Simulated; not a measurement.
## Molecular dynamics of ZrTiFe₄

The input (input.yaml):

```yaml
accuracy: low
crystal:
  lattice:
    - [5.07051, 0.0, 0.0]
    - [-2.535255, 4.39119, 0.0]
    - [0.0, 0.0, 8.192863]
  atoms:
    - { symbol: Zr, position: [0.6666667, 0.3333333, 0.929514] }
    - { symbol: Zr, position: [0.3333333, 0.6666667, 0.070486] }
    - { symbol: Ti, position: [0.3333333, 0.6666667, 0.448234] }
    - { symbol: Ti, position: [0.6666667, 0.3333333, 0.551766] }
    - { symbol: Fe, position: [0.0, 0.0, 0.5] }
    - { symbol: Fe, position: [0.0, 0.0, 0.0] }
    - { symbol: Fe, position: [0.831315, 0.168685, 0.25691] }
    - { symbol: Fe, position: [0.831315, 0.66263, 0.25691] }
    - { symbol: Fe, position: [0.33737, 0.168685, 0.25691] }
    - { symbol: Fe, position: [0.168685, 0.831315, 0.74309] }
    - { symbol: Fe, position: [0.168685, 0.33737, 0.74309] }
    - { symbol: Fe, position: [0.66263, 0.831315, 0.74309] }
basis:
  ecutwfc: 420.0
kpoints:
  mp_grid: { grid: [2, 2, 2] }
hamiltonian:
  xc: pbe
  dispersion: d3bj
scf:
  occupations: { method: fermi_dirac, width: 0.24 }
  lower_state_search: "off"
md:
  timestep: 4.5
  n_steps: 180
  ensemble: nvt_langevin
  temperature: 300.0
  initial_velocities: maxwell_boltzmann
  seed: 444717
  friction: 0.02
  temperature_schedule: [{ n_steps: 180, end_temperature: 2800.0 }]
```

Run as:

```bash
$ dft run input.yaml --threads 1 --pin off --max-ram 3072MiB --backend cpu --events-out ev --progress --plain --runs-dir out
```

It starts from an unrelaxed structure (largest force component 0.19 eV/Å).

Output, in part (step lines):

```
md step     0: t =     0.00 fs  T =   275.0 K (target 300.0 K)  F+E_penalty+E_count = -49218.11945626 eV  E_kin = 0.426558 eV  (10 SCF iters)
[... lines left out ...]
```

The steps, from the saved trajectory:

```json
{"time (fs)": "0.0", "T (K)": "275", "potential energy less start (eV)": "0.000"}
{"time (fs)": "27.0", "T (K)": "390", "potential energy less start (eV)": "0.126"}
{"time (fs)": "54.0", "T (K)": "428", "potential energy less start (eV)": "0.443"}
{"time (fs)": "81.0", "T (K)": "413", "potential energy less start (eV)": "0.675"}
{"time (fs)": "108.0", "T (K)": "472", "potential energy less start (eV)": "0.703"}
{"time (fs)": "135.0", "T (K)": "480", "potential energy less start (eV)": "0.581"}
{"time (fs)": "162.0", "T (K)": "406", "potential energy less start (eV)": "0.816"}
{"time (fs)": "189.0", "T (K)": "707", "potential energy less start (eV)": "0.879"}
{"time (fs)": "216.0", "T (K)": "1070", "potential energy less start (eV)": "0.723"}
{"time (fs)": "243.0", "T (K)": "789", "potential energy less start (eV)": "1.171"}
{"time (fs)": "270.0", "T (K)": "954", "potential energy less start (eV)": "1.005"}
{"time (fs)": "297.0", "T (K)": "596", "potential energy less start (eV)": "0.997"}
{"time (fs)": "324.0", "T (K)": "893", "potential energy less start (eV)": "0.896"}
{"time (fs)": "351.0", "T (K)": "1137", "potential energy less start (eV)": "1.413"}
{"time (fs)": "378.0", "T (K)": "1202", "potential energy less start (eV)": "1.794"}
{"time (fs)": "405.0", "T (K)": "1333", "potential energy less start (eV)": "1.407"}
{"time (fs)": "432.0", "T (K)": "1654", "potential energy less start (eV)": "1.637"}
{"time (fs)": "459.0", "T (K)": "1336", "potential energy less start (eV)": "2.119"}
{"time (fs)": "486.0", "T (K)": "1370", "potential energy less start (eV)": "2.077"}
{"time (fs)": "513.0", "T (K)": "1801", "potential energy less start (eV)": "2.003"}
{"time (fs)": "540.0", "T (K)": "1805", "potential energy less start (eV)": "1.615"}
{"time (fs)": "567.0", "T (K)": "956", "potential energy less start (eV)": "1.880"}
{"time (fs)": "594.0", "T (K)": "2086", "potential energy less start (eV)": "1.950"}
{"time (fs)": "621.0", "T (K)": "2503", "potential energy less start (eV)": "2.683"}
{"time (fs)": "648.0", "T (K)": "2291", "potential energy less start (eV)": "4.739"}
{"time (fs)": "675.0", "T (K)": "2116", "potential energy less start (eV)": "3.118"}
{"time (fs)": "702.0", "T (K)": "2419", "potential energy less start (eV)": "2.042"}
{"time (fs)": "729.0", "T (K)": "1795", "potential energy less start (eV)": "2.642"}
{"time (fs)": "756.0", "T (K)": "2992", "potential energy less start (eV)": "3.389"}
{"time (fs)": "783.0", "T (K)": "2704", "potential energy less start (eV)": "2.662"}
{"time (fs)": "810.0", "T (K)": "3700", "potential energy less start (eV)": "2.346"}
```

The run went to its last step. The schedule's set-point averaged 2175 K over the second half and the system 2031 K. A run of 0.81 ps of so small a system gives no equilibrium averages. Spin polarisation was left off. Limits of this set-up: coarse k mesh, magnetic elements without spin, low accuracy level.

Mean squared displacements from the first frame to the last, about the centre of mass: Zr 0.07 Å², Ti 0.11 Å², Fe 0.13 Å².

Last frame:

```xyz
12
Lattice="5.0705 0.0000 0.0000 -2.5353 4.3912 0.0000 0.0000 0.0000 8.1929" Properties=species:S:1:pos:R:3
Zr 2.137 1.303 8.075
Zr -0.280 2.658 1.399
Ti 0.009 2.707 4.236
Ti 2.666 1.447 5.175
Fe -0.160 -0.076 4.298
Fe 0.070 -0.643 0.705
Fe 3.585 0.769 2.716
Fe 2.271 2.605 2.724
Fe 1.082 0.711 2.658
Fe -1.609 3.796 6.638
Fe -0.492 1.740 6.315
Fe 0.811 3.568 6.508
```

The run took 23 min on 1 thread of Arm Neoverse V2 (shared host), peak memory 0.66 GiB.
